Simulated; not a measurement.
# CaYAlO4: energies, forces and stress near the listed structure, part 2 of 2

A set of self-consistent runs on CaYAlO4 under distortions that keep the symmetry, other functionals, to map its energy surface near the listed cell.

DFT r2SCAN, scalar-relativistic, plane waves, PAW.

## (5) Variant: ecutwfc 450 eV, lower_state_search off, preconditioner none

Input file input.yaml:

```yaml
crystal:
  lattice:
    - [-1.8104453475, 1.8104453475, 6.3796035613]
    - [1.8104453475, -1.8104453475, 6.3796035613]
    - [1.8104453475, 1.8104453475, -6.3796035613]
  atoms:
    - { symbol: Ca, position: [0.6494034285, 0.6494034285, 0.0] }
    - { symbol: "Y", position: [0.3651049493, 0.3651049493, 0.0] }
    - { symbol: Al, position: [-7.58685e-05, -7.58685e-05, 0.0] }
    - { symbol: O, position: [0.8250356778, 0.8250356778, 0.0] }
    - { symbol: O, position: [0.1737708317, 0.1737708317, 0.0] }
    - { symbol: O, position: [0.9933799906, 0.4933799906, 0.5] }
    - { symbol: O, position: [0.4933799906, 0.9933799906, 0.5] }
basis:
  ecutwfc: "450 eV"
kpoints:
  mp_grid: { grid: [10, 10, 10] }
hamiltonian:
  xc: r2scan
scf:
  occupations: { method: gaussian, width: 0.02 }
  lower_state_search: "off"
  mixing: { preconditioner: none }
output:
  forces: true
  eigenvalues: true
  stress: true
```

On the command line:

```sh
$ dft run input.yaml --threads 1 --pin off --max-ram 2560MiB --backend cpu --events-out ev --progress --plain --runs-dir out
```

Output (excerpt; [...] marks lines left out):

```text
Warning: basis.ecutwfc = 450 eV is below the records' recommended 500 eV, and the density's cutoff is lower with it unless basis.ecutrho_ratio is high enough to keep the records' density cutoff: compare with a run at a higher cutoff
Warning: RAYON_NUM_THREADS=1 ignored (pool sized by the plan → 1); use --threads N
[...]
Pseudopotentials: kind: paw
Pseudopotential: Ca, paw, valence charge 10, recommended cutoff 500 eV (meta_gga), Ca.paw
Pseudopotential: Y, paw, valence charge 11, recommended cutoff 500 eV (meta_gga), Y.paw
Pseudopotential: Al, paw, valence charge 3, recommended cutoff 500 eV (meta_gga), Al.paw
Pseudopotential: O, paw, valence charge 6, recommended cutoff 500 eV (meta_gga), O.paw
Functional definition: r2SCAN
[...]
Crystal: 7 atoms, lattice volume = 83.642 Å³
Basis set: ecut = 450 eV, 1827 PW (Γ), FFT grids on a1+a3, a2+a3, a3, exchange–correlation on 108×108×192 points (64 copies of the dense FFT grid, shifted against one another)
[...]
SCF iter   9: F=-8509.692782 eV  HF=-8509.692782 eV  |F-HF|=3.02e-9  |Δ(HF+E_count)|=   4.65e-9  Δρ=4.96e-6  dr2=7.22e-9  dr2_τ=1.60e-9  ethr=2.08e-10  ⟨swp⟩=5.8  Hψ=10015  notcnv=0
[...]
SCF converged after 9 iterations
Free energy (F): -8509.692782 eV
[...]
E sigma→0 (E₀):  -8509.692782 eV
Fermi energy:    10.517278 eV
[...]
--- Forces (eV/Å), atoms counted from 1 ---
  atom   1  Ca     0.00000000    -0.00000000     0.04842180
  atom   2  Y     -0.00000000    -0.00000000    -1.46728821
  atom   3  Al    -0.00000000    -0.00000000     1.20390397
  atom   4  O      0.00000000     0.00000000     1.76183411
  atom   5  O      0.00000000    -0.00000000    -0.45904333
  atom   6  O      0.00000000     0.00000000    -0.54379275
  atom   7  O     -0.00000000     0.00000000    -0.54379275
[...]
--- Stress (GPa, compression-positive) ---
       -5.139930       0.000000       0.000000
        0.000000      -5.139930       0.000000
        0.000000      -0.000000     -17.154797
  P = ⅓ Tr σ = -9.1449 GPa (-91.449 kbar)
--- Band table (eV; the first three rows and the last of 102) ---
[...]
```

Wall time 59 s (1 thread of Arm Neoverse V2, shared host); peak memory 0.65 GiB.

```csv
run,ending,energy change,pressure (GPa),gap (eV),force (eV/Å),cycles,time
step 4,converged,0,-9.2,4.09,1.76,8,75 s
variant,converged,+0.8 meV/atom,-9.1,4.09,1.76,9,59 s
```

Changing the cutoff, search for lower states and mixing moves the energy by +0.8 meV/atom. The log warns that the cutoff is under what these potentials recommend, so the shift holds truncation error.

## (6) Another functional, on a distorted cell: PBE

The change: strain xx, yy, zz, yz, xz, xy = +1.0, +1.0, +2.5, +0.0, +0.0, +0.0 %; atoms moved by 0.15 Å root mean square, at most 0.31 Å.

Input file input.yaml:

```yaml
crystal:
  lattice:
    - [-1.8588876352, 1.8588876352, 6.090191662]
    - [1.8588876352, -1.8588876352, 6.090191662]
    - [1.8588876352, 1.8588876352, -6.090191662]
  atoms:
    - { symbol: Ca, position: [0.6415946726, 0.6415946726, 0.0] }
    - { symbol: "Y", position: [0.3647479692, 0.3647479692, 0.0] }
    - { symbol: Al, position: [0.0042304655, 0.0042304655, 0.0] }
    - { symbol: O, position: [0.827882114, 0.827882114, 0.0] }
    - { symbol: O, position: [0.1444209044, 0.1444209044, 0.0] }
    - { symbol: O, position: [1.0085614371, 0.5085614371, 0.5] }
    - { symbol: O, position: [0.5085614371, 1.0085614371, 0.5] }
basis:
  ecutwfc: 420
kpoints:
  mp_grid: { grid: [10, 10, 10] }
hamiltonian:
  xc: pbe
scf:
  occupations: { method: gaussian, width: 0.02 }
output:
  forces: true
  stress: true
  eigenvalues: true
  write_density: true
  write_potential: true
  elf: true
  volumetric_format: npy
```

On the command line:

```sh
$ dft run input.yaml --threads 1 --pin off --max-ram 2560MiB --backend cpu --events-out ev --progress --plain --runs-dir out
```

Output:

```text
Warning: RAYON_NUM_THREADS=1 ignored (pool sized by the plan → 1); use --threads N
basis.fft_grid_basis auto: the FFT boxes are laid along the combinations [[1, -1, 0], [0, 1, 0], [1, 0, 1]] of the cell's own vectors, 5.258, 6.633 and 3.718 Å long. The dense box has 36×45×25 points. Along the cell's own vectors, as sized, it would have 45×45×45, 2.25 times as many. Of the 8 symmetry operations that the crystal satisfies within crystal.symmetry.tolerance (time reversal apart; of a slab, those that keep its plane) the dense box along the cell's own vectors carries 8, and the one as laid loses 7 of those. basis.fft_grid_basis: typed keeps the cell's own vectors: state it where this run's energies or levels are differenced outside the engine with another run's, or held beside a run that keeps those vectors. Those combinations have planes normal to reciprocal vector 3, as the cell's own vectors have. Each planar average written beside output.write_density, output.write_potential has a row for each plane of the box: 25. The volumetric files lie along those combinations, not along the cell's own vectors: a cube or XSF file states them, and fields.json those of NumPy files.
Engine: dft, aarch64-unknown-linux-gnu
Pseudopotentials: kind: paw
Pseudopotential: Ca, paw, valence charge 10, recommended cutoff 420 eV (normal), Ca.paw
Pseudopotential: Y, paw, valence charge 11, recommended cutoff 420 eV (normal), Y.paw
Pseudopotential: Al, paw, valence charge 3, recommended cutoff 420 eV (normal), Al.paw
Pseudopotential: O, paw, valence charge 6, recommended cutoff 420 eV (normal), O.paw
Functional definition: PBE
  parameter kappa = 0.804
  parameter beta = 0.06672455060314922
  exchange = pbe_x(kappa = kappa, mu = beta*pi^2/3)
  correlation = pbe_c(beta = beta)
Crystal: 7 atoms, lattice volume = 84.178 Å³
Basis set: ecut = 420 eV, 1633 PW (Γ), FFT grids on a1−a2, a2, a1+a3, exchange–correlation on 72×90×50 points (8 copies of the dense FFT grid, shifted against one another)
Bands: 31, of which v1, the nominal top of the filled ones, is band 24 counted from 1 (23 counted from 0)
Symmetry: 8 space group operations
Space group: I4mm (ITA 107), of the structure as read, at distance tolerance 4.4e-5 Å
k-points: 102 of 1000 (time reversal used)
Non-local potential: Ca, projectors of the file, l = 0: 3, l = 1: 2, l = 2: 2
Non-local potential: Y, projectors of the file, l = 0: 3, l = 1: 2, l = 2: 2, l = 3: 1
Non-local potential: Al, projectors of the file, l = 0: 2, l = 1: 2, l = 2: 1
Non-local potential: O, projectors of the file, l = 0: 2, l = 1: 2, l = 2: 1
PAW form: soft (Blöchl's): semilocal exchange-correlation on the pseudo side does not see the compensation charge
PAW one-centre angular grid: Ca, 110 points (default); XC on 64 Gauss nodes
PAW one-centre angular grid: Y, 590 points (default); XC on 64 Gauss nodes
PAW one-centre angular grid: Al, 110 points (default); XC on 64 Gauss nodes
PAW one-centre angular grid: O, 110 points (default); XC on 64 Gauss nodes
Initial density: superposition of atomic densities (neutral atoms: chi_scale 0, normalization atom), corrected by the library's trained network
Initial wavefunctions: pseudopotential atomic-orbital guess
Functional: x = pbe(κ = 0.804, μ = 0.2195149727645171), c = pbe(β = 0.06672455060314922)
SCF iter   1: F=—  HF=-8483.570095 eV  |F-HF|=—  |Δ(HF+E_count)|=         —  Δρ=2.33e-3  dr2=5.47e-3  ethr=1.77e-3  ⟨swp⟩=8.1  Hψ=16717  notcnv=0  defer=4
preconditioner: auto → Resta (q_TF=auto, 2.484 Å⁻¹)  ε∞=4.0  [insulator: Δε(μ)=2.562 eV  Ē_g=15.444 eV  σ=0.020 eV  W_gap=1.00  n_scr=24 (ndim 8)  ℏωp=26.8 eV  f_vac=0.001  D(μ)=0.00/eV (n_scr^D=0)  ε∞_Penn≈4.0]
SCF iter   2: F=—  HF=-8483.569994 eV  |F-HF|=—  |Δ(HF+E_count)|=   1.01e-4  Δρ=1.03e-3  dr2=1.42e-3  ethr=1.14e-5  ⟨swp⟩=2.3  Hψ=5527  notcnv=0  defer=163
SCF iter   3: F=—  HF=-8483.570220 eV  |F-HF|=—  |Δ(HF+E_count)|=   2.26e-4  Δρ=2.98e-4  dr2=1.29e-4  ethr=2.97e-6  ⟨swp⟩=2.1  Hψ=4359  notcnv=0  defer=163
SCF iter   4: F=—  HF=-8483.570224 eV  |F-HF|=—  |Δ(HF+E_count)|=   4.48e-6  Δρ=8.73e-5  dr2=6.25e-6  ethr=2.70e-7  ⟨swp⟩=2.1  Hψ=4195  notcnv=0  defer=163
SCF iter   5: F=—  HF=-8483.570214 eV  |F-HF|=—  |Δ(HF+E_count)|=   1.08e-5  Δρ=2.99e-5  dr2=5.55e-7  ethr=1.30e-8  ⟨swp⟩=2.0  Hψ=5119  notcnv=0  defer=163
SCF iter   6: F=-8483.570214 eV  HF=-8483.570214 eV  |F-HF|=5.96e-9  |Δ(HF+E_count)|=   2.23e-7  Δρ=8.16e-6  dr2=4.07e-8  ethr=2.08e-10  ⟨swp⟩=12.5  Hψ=22123  notcnv=0
SCF 1 converged in 6 iterations: F = -8483.570214 eV  dr2 = 4.07e-8
SCF converged after 6 iterations
Free energy (F): -8483.570214 eV
Harris-Foulkes:  -8483.570214 eV  (|F-HF|=5.96e-9)
Internal energy: -8483.570214 eV  (E = F + TS)
E sigma→0 (E₀):  -8483.570214 eV
Fermi energy:    10.399387 eV
--- Per-component energies (eV) ---
  E_band       = -164.357228
  E_kinetic    = 1317.128896
  E_local      = -2407.657606  (includes V_loc(G=0)·N_el)
  E_nonlocal   = 313.719419
  E_hartree    = 830.616997
  E_xc         = -651.947438
  E_vxc        = -784.493242  (∫ρ·V_xc dr)
  E_paw        = -4783.567312  (= ΣΔE_a)
  E_vpaw       = -264.300759  (= ΣTr[D̂ρ^β])
  E_aug_tail   = 0.009831  (compensation charges beyond the density's cutoff)
  E_ewald      = -3101.873001
  E_smearing   = -0.000000  (= −TS)
  E_closure    = 0.000000  (closes the sum)
  Σ components = -8483.570214   (vs F -8483.570214, Δ=0.00e0)
--- Forces (eV/Å), atoms counted from 1 ---
  atom   1  Ca    -0.00000000     0.00000000    -0.19857269
  atom   2  Y     -0.00000000     0.00000000    -0.20285903
  atom   3  Al     0.00000000    -0.00000000    -0.50576393
  atom   4  O     -0.00000000     0.00000000     1.25054308
  atom   5  O     -0.00000000     0.00000000     6.03433201
  atom   6  O      0.00000000     0.00000000    -3.18882896
  atom   7  O      0.00000000     0.00000000    -3.18882896
  max |Σ_I F_I| component: 2.15e-5 eV/Å
--- Stress (GPa, compression-positive) ---
       -3.426651       0.000000       0.000000
        0.000000      -3.426651       0.000000
        0.000000      -0.000000       1.012267
  P = ⅓ Tr σ = -1.9470 GPa (-19.470 kbar)
--- Band table (eV; the first three rows and the last of 102) ---
  k-point 0: bands = ["-33.0119", "-28.9127", "-13.0704", "-12.8760", "-12.8760", "-10.4504", "-9.9011", "-9.9011", "-9.0647", "-7.3251", "-7.3020", "-6.3037", "4.0029", "4.0029", "4.9396", "6.0444", "6.7412", "7.0255", "7.0255", "7.7580", "7.7580", "8.2959", "8.9617", "8.9617", "12.0734", "12.4741", "13.6076", "13.7493", "13.9829", "13.9829", "15.1338"]
  k-point 1: bands = ["-33.0091", "-28.9104", "-13.0543", "-12.9173", "-12.9003", "-10.4413", "-9.9674", "-9.9292", "-8.9142", "-7.3787", "-7.2693", "-6.2998", "3.7307", "4.2866", "4.9457", "6.2162", "6.4502", "6.8533", "7.1702", "7.2941", "7.8293", "8.1827", "8.7652", "8.9578", "12.2835", "12.7505", "13.7264", "13.8944", "14.0288", "14.4205", "15.5576"]
  k-point 2: bands = ["-33.0016", "-28.9044", "-13.0465", "-12.9696", "-12.9637", "-10.4121", "-10.0641", "-10.0034", "-8.5918", "-7.5090", "-7.2294", "-6.3254", "3.2199", "4.9466", "5.0520", "6.1152", "6.2233", "6.5114", "6.7077", "7.1496", "7.7319", "7.9955", "8.7161", "8.9435", "12.8194", "13.1231", "14.0281", "14.1222", "14.4191", "15.3346", "16.0548"]
  k-point 101: bands = ["-33.0119", "-28.9129", "-13.0634", "-12.8765", "-12.8765", "-10.5887", "-9.9000", "-9.9000", "-8.6760", "-7.5128", "-7.3254", "-6.4078", "4.0264", "4.0264", "5.0223", "6.8013", "6.8378", "6.9442", "6.9442", "7.3150", "7.8075", "7.8075", "8.8531", "8.8531", "11.6606", "12.7141", "13.6436", "14.1576", "14.5448", "14.5448", "15.7323"]
```

Run time: 37 s. Hardware: 1 thread of Arm Neoverse V2, shared host; peak memory 0.52 GiB.

The maps below are laid out on this run's own conventional cell (a, b, c = 3.718, 3.718, 12.180 Å).

Density in a lattice plane of the grid's cell (edges 3.72 and 12.18 Å, at 0.000 of the third edge), which holds Ca and Y and Al and O.

Values in e/Å³, 12 rows by 6 columns:
```
0.37 0.21 0.17 0.24 0.17 0.21
7.35 1.77 0.15 0.05 0.15 1.76
0.50 0.22 0.05 0.03 0.05 0.22
5.68 1.93 0.09 0.04 0.09 1.93
1.81 0.55 0.24 0.46 0.24 0.55
0.06 0.16 1.83 7.37 1.83 0.16
2.40 0.95 0.21 0.24 0.21 0.95
3.51 1.79 0.13 0.05 0.13 1.79
0.20 0.12 0.04 0.03 0.04 0.12
5.83 1.41 0.13 0.04 0.13 1.41
1.36 0.49 0.25 0.46 0.25 0.49
0.06 0.21 2.02 7.38 2.02 0.21
```
Columns run along the first of these edges and rows up along the second, over one cell in 6 and 12 even steps from the bottom left corner. Atoms in the plane (fractional): Ca at (0.00, 0.64), Y at (0.00, 0.36), Al at (0.00, 0.00), O at (0.00, 0.83), O at (0.00, 0.14), O at (0.50, 0.01), O at (0.50, 0.51).

ELF in the same plane.

Values, 12 rows by 6 columns:
```
0.67 0.26 0.20 0.46 0.19 0.26
0.30 0.81 0.36 0.04 0.36 0.81
0.41 0.30 0.09 0.03 0.09 0.30
0.82 0.83 0.05 0.02 0.05 0.83
0.84 0.40 0.27 0.66 0.27 0.41
0.02 0.23 0.81 0.25 0.81 0.23
0.86 0.65 0.16 0.46 0.16 0.65
0.74 0.85 0.09 0.04 0.09 0.85
0.17 0.13 0.06 0.03 0.06 0.13
0.52 0.82 0.36 0.03 0.36 0.82
0.85 0.50 0.20 0.66 0.20 0.49
0.03 0.22 0.84 0.26 0.84 0.22
```
Columns run along the first of these edges and rows up along the second, over one cell in 6 and 12 even steps from the bottom left corner. Atoms in the plane (fractional): Ca at (0.00, 0.64), Y at (0.00, 0.36), Al at (0.00, 0.00), O at (0.00, 0.83), O at (0.00, 0.14), O at (0.50, 0.01), O at (0.50, 0.51).

Both are smooth fields of the valence electrons: close to the nuclei they are not physical.

Outside the cores ELF peaks at 0.85 on the O–Al line, 0.8 Å from O; 0.84 in the shell around O, 0.7 Å from O.

## (7) Summary of results

What follows sums up all 2 parts.

```
step                                          case  energy (meV/atom)  pressure (GPa)  largest force (eV/Å)  gap on the mesh (eV)
                                       listed cell                  0            -5.3                  0.10                  4.08
   4               a change within the space group              +77.1            -9.2                  1.76                  4.09
   6  another functional, on a distorted cell: PBE                n/a            -1.9                  6.03                  2.52
```

Energies are counted from the listed cell, with the smearing taken to zero. Other atoms or functionals have another zero of energy (n/a). 

What this shows: At the listed geometry the pressure is -5.3 GPa and the largest force 0.10 eV/Å: not this functional's equilibrium. The comparable points lie above the listed cell.

These are semilocal Kohn-Sham gaps, which aren't the measured quantity. Such gaps usually fall short of the measured ones.
